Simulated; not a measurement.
**AlGaHF (singlet): correlated methods under varied settings at a displaced geometry (v2)**

What do other methods and options give for AlGaHF (singlet) at this geometry, and how long do they take?

Method: the settings change from run to run; program: unnamed code, Gaussian basis.

18 further runs of the same task are left out: 7 that didn't finish, 11 set aside as unsound or not needed. Runs told in other sessions of the task aren't counted.

**1. The system**

The geometry is a PBE0/def2-TZVP stationary point (not a proven minimum) with its atoms shifted at random (size 0.100 Å). No spin-orbit coupling is included. The filled d shell of Ga may be among the frozen orbitals whatever the setting's name suggests.

4 atoms, charge 0, spin multiplicity 1.

Atoms are counted from 1 here; the program's logs count them from 0.

Bond lengths: Al1–Ga2 2.695 Å, Al1–H4 1.683 Å, Ga2–F3 1.768 Å. Angles: Ga2–Al1–H4 50.6°, Al1–Ga2–F3 148.5°.

**2. HF/6-31G**

Input file in.yaml:

```yaml
crystal:
  periodic: [false, false, false]
  atoms:
    - {symbol: Al, position_ang: [0.114194, 0.166279, 2.299970]}
    - {symbol: Ga, position_ang: [-0.052820, -0.212333, -0.362903]}
    - {symbol: F, position_ang: [0.026623, 0.473953, -1.990770]}
    - {symbol: H, position_ang: [0.095074, 1.303322, 1.058972]}
basis:
  gaussian: {orbitals: 6-31G}
magnetization: {spin_polarized: false}
hamiltonian: {xc: hf}
output: {forces: true, orbitals: {seedname: orbitals}}
```

Command:

```console
$ dft run in.yaml --threads 1 --pin off --events-out ev --progress --plain --max-ram 2393MiB
```

Output:

```text
Functional definition: HF
  name "HF"
  cite "Fock, Z. Phys. 61, 126 (1930) doi:10.1007/BF01340294"
  parent pbe
  exchange = exact_x
  correlation = 0
503 factors; integrals over basis functions are off by at most 3.4e-4 eV
mean field evaluation 1: about -61626.6187 eV, gradient 3.2e1 eV
mean field evaluation 2: about -61626.6539 eV, gradient 3.2e1 eV
mean field evaluation 4: about -61628.8779 eV, gradient 1.7e0 eV
mean field evaluation 8: about -61628.9051 eV, gradient 2.8e-1 eV
mean field -61628.90578818 eV, -2264.8205141431 hartree, gradient 5.7e-5 eV, S^2 0.000000; 0 other end points of the search recorded, 0 dependent functions left out
the calculation of the forces begins
reference -61628.90578818 eV, -2264.8205141431 hartree; 27, 27 occupied and 26, 26 virtual orbitals, 503 factors
Total energy: -61628.90578818 eV, -2264.8205141431 hartree
Atom 0 at     0.114194     0.166279     2.299970 Å, force     0.044398    -0.363666     1.241087 eV/Å
Atom 1 at    -0.052820    -0.212333    -0.362903 Å, force    -0.080223    -0.561299    -0.813734 eV/Å
Atom 2 at     0.026623     0.473953    -1.990770 Å, force     0.006672     0.153185    -0.069263 eV/Å
Atom 3 at     0.095074     1.303322     1.058972 Å, force     0.029152     0.771781    -0.358090 eV/Å
Dipole moment:    -0.028722    -0.098784     0.471610 e Å
```

It took 0.93 s on 1 thread of Arm Neoverse V1, shared host.

**3. CCSD(T)/6-31G**

in.yaml: that of step 2 with these lines changed.

```diff
@@ -10,3 +10,4 @@
 magnetization: {spin_polarized: false}
-hamiltonian: {xc: hf}
-output: {forces: true, orbitals: {seedname: orbitals}}
+hamiltonian: {xc: {name: PBE0}}
+correlation: {method: ccsd_t, electrons: outside_noble_gas}
+output: {forces: true}
```

The command is unchanged.

Output, cut to the lines that bear on the results:

```text
Functional definition: PBE0
  name "PBE0"
  cite "Adamo & Barone, J. Chem. Phys. 110, 6158 (1999) doi:10.1063/1.478522"
  cite "Perdew, Burke & Ernzerhof, Phys. Rev. Lett. 77, 3865 (1996) doi:10.1103/PhysRevLett.77.3865"
  parent pbe
[...]
503 factors; integrals over basis functions are off by at most 3.4e-4 eV
[...]
mean field -61685.09595381 eV, -2266.8854646429 hartree, gradient 4.6e-6 eV, S^2 0.000000; 1 other end points of the search recorded, 0 dependent functions left out
20 core orbitals not correlated, not the lowest: weight in the atoms' cores, before any rotation towards them, 0.968 or more for the frozen orbitals, at most 0.022 for the correlated occupied ones
reference -61628.35437865 eV, -2264.8002502166 hartree; 7, 7 occupied and 26, 26 virtual orbitals, 503 factors
second order -5.82057127 eV of doubles, -0.35489370 eV of singles
cycle   1  -5.78781884 eV  change    3.7e-1 eV  update   1.4e-1
[...]
cycle  13  -6.28982381 eV  change    6.4e-6 eV  update   2.7e-6
perturbative correction -0.17490574 eV, -0.0064276675 hartree
[...]
Total energy: -61634.81910821 eV, -2265.0378246459 hartree
Atom 0 at     0.114194     0.166279     2.299970 Å, force     0.052606    -0.507728     1.313324 eV/Å
Atom 1 at    -0.052820    -0.212333    -0.362903 Å, force    -0.116150    -0.775968    -0.084550 eV/Å
Atom 2 at     0.026623     0.473953    -1.990770 Å, force     0.047036     0.406649    -0.721300 eV/Å
Atom 3 at     0.095074     1.303322     1.058972 Å, force     0.016509     0.877047    -0.507474 eV/Å
Dipole moment:    -0.017064    -0.083146     0.523765 e Å
```

Wall time 5 s (1 thread of Arm Neoverse V1, shared host).

From the report: correlation -6.4647 eV; T1 0.016; largest double amplitude 0.08. The orbitals are Kohn-Sham ones, so correlation energy and T1 don't compare with those on Hartree-Fock orbitals.

**4. CCSD on RHF/6-31G***

in.yaml: that of step 3 with these lines changed.

```diff
@@ -8,6 +8,5 @@
 basis:
-  gaussian: {orbitals: 6-31G}
+  gaussian: {orbitals: "6-31G*"}
 magnetization: {spin_polarized: false}
-hamiltonian: {xc: {name: PBE0}}
-correlation: {method: ccsd_t, electrons: outside_noble_gas}
-output: {forces: true}
+correlation: {method: ccsd, electrons: outside_noble_gas, diis_vectors: 12}
+scf: {lower_state_search: light}
```

Same command.

Output, cut to the lines that bear on the results:

```text
Functional definition: HF
  name "HF"
  cite "Fock, Z. Phys. 61, 126 (1930) doi:10.1007/BF01340294"
  parent pbe
[...]
634 factors; integrals over basis functions are off by at most 8.2e-4 eV
[...]
mean field -61630.88752168 eV, -2264.8933415057 hartree, gradient 8.7e-6 eV, S^2 0.000000; 0 other end points of the search recorded, 0 dependent functions left out; unrestricted orbitals would lower it
20 core orbitals not correlated, not the lowest: weight in the atoms' cores, before any rotation towards them, 0.957 or more for the frozen orbitals, at most 0.037 for the correlated occupied ones
reference -61630.88752168 eV, -2264.8933415057 hartree; 7, 7 occupied and 44, 44 virtual orbitals, 634 factors
second order -7.53203572 eV of doubles, -0.00000000 eV of singles
cycle   1  -7.79705615 eV  change   -2.7e-1 eV  update   1.1e-1
[...]
cycle  11  -8.23612427 eV  change   -4.7e-6 eV  update   1.4e-5
Total energy: -61639.12364594 eV, -2265.1960134898 hartree
```

Wall time 1.6 s (1 thread of Arm Neoverse V1, shared host).

From the report: correlation -8.2361 eV; T1 0.020; largest double amplitude 0.07.

**5. CASSCF(2,3)/6-31G**

in.yaml: that of step 4 with these lines changed.

```diff
@@ -8,5 +8,3 @@
 basis:
-  gaussian: {orbitals: "6-31G*"}
-magnetization: {spin_polarized: false}
-correlation: {method: ccsd, electrons: outside_noble_gas, diis_vectors: 12}
-scf: {lower_state_search: light}
+  gaussian: {orbitals: 6-31G}
+correlation: {active_space: {window: {electrons: 2, orbitals: 3}}}
```

Launched as before.

Output:

```text
Functional definition: HF
  name "HF"
  cite "Fock, Z. Phys. 61, 126 (1930) doi:10.1007/BF01340294"
  parent pbe
  exchange = exact_x
  correlation = 0
503 factors; integrals over basis functions are off by at most 3.4e-4 eV
mean field evaluation 1: about -61626.6187 eV, gradient 3.2e1 eV
mean field evaluation 2: about -61626.6539 eV, gradient 3.2e1 eV
mean field evaluation 4: about -61628.8779 eV, gradient 1.7e0 eV
mean field evaluation 8: about -61628.9051 eV, gradient 2.8e-1 eV
mean field -61628.90578818 eV, -2264.8205141431 hartree, gradient 1.3e-6 eV, S^2 0.000000; 0 other end points of the search recorded, 0 dependent functions left out
reference -61628.90578818 eV, -2264.8205141431 hartree; 27, 27 occupied and 26, 26 virtual orbitals, 503 factors
state -61629.50822115 eV, -2264.8426531463 hartree
the orbitals are reached from a further start. From the first start the search ends at -61629.33503185 eV, -2264.8362885569 hartree
Total energy: -61629.50822115 eV, -2264.8426531463 hartree
```

Wall time 2.6 s (1 thread of Arm Neoverse V1, shared host).

From the report: 9 determinants; active occupations 1.90, 0.06, 0.03.

**6. CCSD(T)/def2-SVP**

in.yaml: that of step 5 with these lines changed.

```diff
@@ -8,3 +8,6 @@
 basis:
-  gaussian: {orbitals: 6-31G}
-correlation: {active_space: {window: {electrons: 2, orbitals: 3}}}
+  gaussian: {orbitals: def2-SVP, fitting: {mean_field: def2-universal-jkfit}}
+magnetization: {spin_polarized: false}
+hamiltonian: {xc: {name: PBE}}
+correlation: {method: ccsd_t, electrons: valence, diis_vectors: 12}
+scf: {omitted_lower_state_checks: [cluster_reference]}
```

The command is unchanged.

Output, cut to the lines that bear on the results:

```text
Functional definition: PBE
  name "PBE"
  cite "Perdew, Burke & Ernzerhof, Phys. Rev. Lett. 77, 3865 (1996) doi:10.1103/PhysRevLett.77.3865"
  parent pbe
[...]
489 factors; integrals over basis functions are off by at most 4.2e-1 eV
[...]
mean field -61682.98489436 eV, -2266.8078846389 hartree, gradient 3.8e-6 eV, S^2 0.000000; 0 other end points of the search recorded, 0 dependent functions left out
15 core orbitals not correlated: weight in the atoms' cores, before any rotation towards them, 1.000 or more for the frozen orbitals, at most 0.000 for the correlated occupied ones
reference -61626.51071989 eV, -2264.7324970067 hartree; 12, 12 occupied and 42, 42 virtual orbitals, 489 factors
second order -13.17600428 eV of doubles, -1.00431371 eV of singles
cycle   1  -12.57524268 eV  change     1.5e0 eV  update   1.7e-1
[...]
cycle  11  -13.49721571 eV  change    5.8e-6 eV  update   1.4e-5
perturbative correction -0.49574812 eV, -0.0182184074 hartree
Total energy: -61640.50368372 eV, -2265.2467289427 hartree
Checks for a lower state left out: cluster_reference
```

It took 3.9 s on 1 thread of Arm Neoverse V1, shared host.

From the report: correlation -13.9930 eV; T1 0.023; largest double amplitude 0.08. The orbitals are Kohn-Sham ones, so correlation energy and T1 don't compare with those on Hartree-Fock orbitals.

**7. CISD/cc-pVDZ**

Input file in.yaml:

```yaml
crystal:
  periodic: [false, false, false]
  atoms:
    - {symbol: Al, position_ang: [0.114194, 0.166279, 2.299970]}
    - {symbol: Ga, position_ang: [-0.052820, -0.212333, -0.362903]}
    - {symbol: F, position_ang: [0.026623, 0.473953, -1.990770]}
    - {symbol: H, position_ang: [0.095074, 1.303322, 1.058972]}
basis:
  gaussian: {orbitals: cc-pVDZ}
hamiltonian: {pseudopotentials: {relativity: scalar}}
correlation: {active_space: {ras: {orbitals: [12, 0, 37], electrons: 24, max_holes: 2, max_particles: 2}, fixed_orbitals: true}}
output: {forces: true}
```

Launched as before.

Output, cut to the lines that bear on the results:

```text
Functional definition: HF
  name "HF"
  cite "Fock, Z. Phys. 61, 126 (1930) doi:10.1007/BF01340294"
  parent pbe
[...]
680 factors; integrals over basis functions are off by at most 1.2e-3 eV
[...]
mean field -62060.32271779 eV, -2280.6747938813 hartree, gradient 3.2e-6 eV, S^2 0.000000; 0 other end points of the search recorded, 0 dependent functions left out
reference -62060.32271779 eV, -2280.6747938813 hartree; 27, 27 occupied and 37, 37 virtual orbitals, 680 factors
state -62068.73251200 eV, -2280.9838481179 hartree
[...]
Total energy: -62068.73251200 eV, -2280.9838481179 hartree
Relativity: scalar
Atom 0 at     0.114194     0.166279     2.299970 Å, force     0.008687    -0.270629     0.540911 eV/Å
Atom 1 at    -0.052820    -0.212333    -0.362903 Å, force    -0.040208    -0.411546    -0.144152 eV/Å
Atom 2 at     0.026623     0.473953    -1.990770 Å, force     0.008157     0.166436    -0.166732 eV/Å
Atom 3 at     0.095074     1.303322     1.058972 Å, force     0.023364     0.515739    -0.230027 eV/Å
Dipole moment:    -0.021602    -0.073423     0.402387 e Å
```

Run time: 26 s. Hardware: 1 thread of Arm Neoverse V1, shared host; peak memory 0.37 GiB.

From the report: 285,937 determinants.

**8. The runs in one table**

```csv
level,correlated,functions,energy (eV),time
HF/6-31G,,53,-61628.9058,0.93 s
CCSD(T)/6-31G (on PBE0 orbitals),outside noble gas,53,-61634.8191,5 s
CCSD on RHF/6-31G*,outside noble gas,71,-61639.1236,1.6 s
"CASSCF(2,3)/6-31G",,53,-61629.5082,2.6 s
CCSD(T)/def2-SVP (on PBE orbitals),valence,69,-61640.5037,3.9 s
CISD/cc-pVDZ (relativity set),valence,64,-62068.7325,26 s
```

**9. What came out**

| quantity | value |
| --- | --- |
| runs | 6 |
| quickest | HF/6-31G, 0.93 s |
| slowest | CISD/cc-pVDZ (relativity set), 26 s |

In words: Total energies in different bases, with other cores or another treatment of relativity can't be set against each other. «valence» and «outside noble gas» are the program's key words; the logs give how many orbitals each freezes, and for Ga to Kr the 3d shell needn't follow the word's plain sense. CISD/cc-pVDZ (relativity set) took 27 times as long as HF/6-31G; the jobs differ in more than the method.
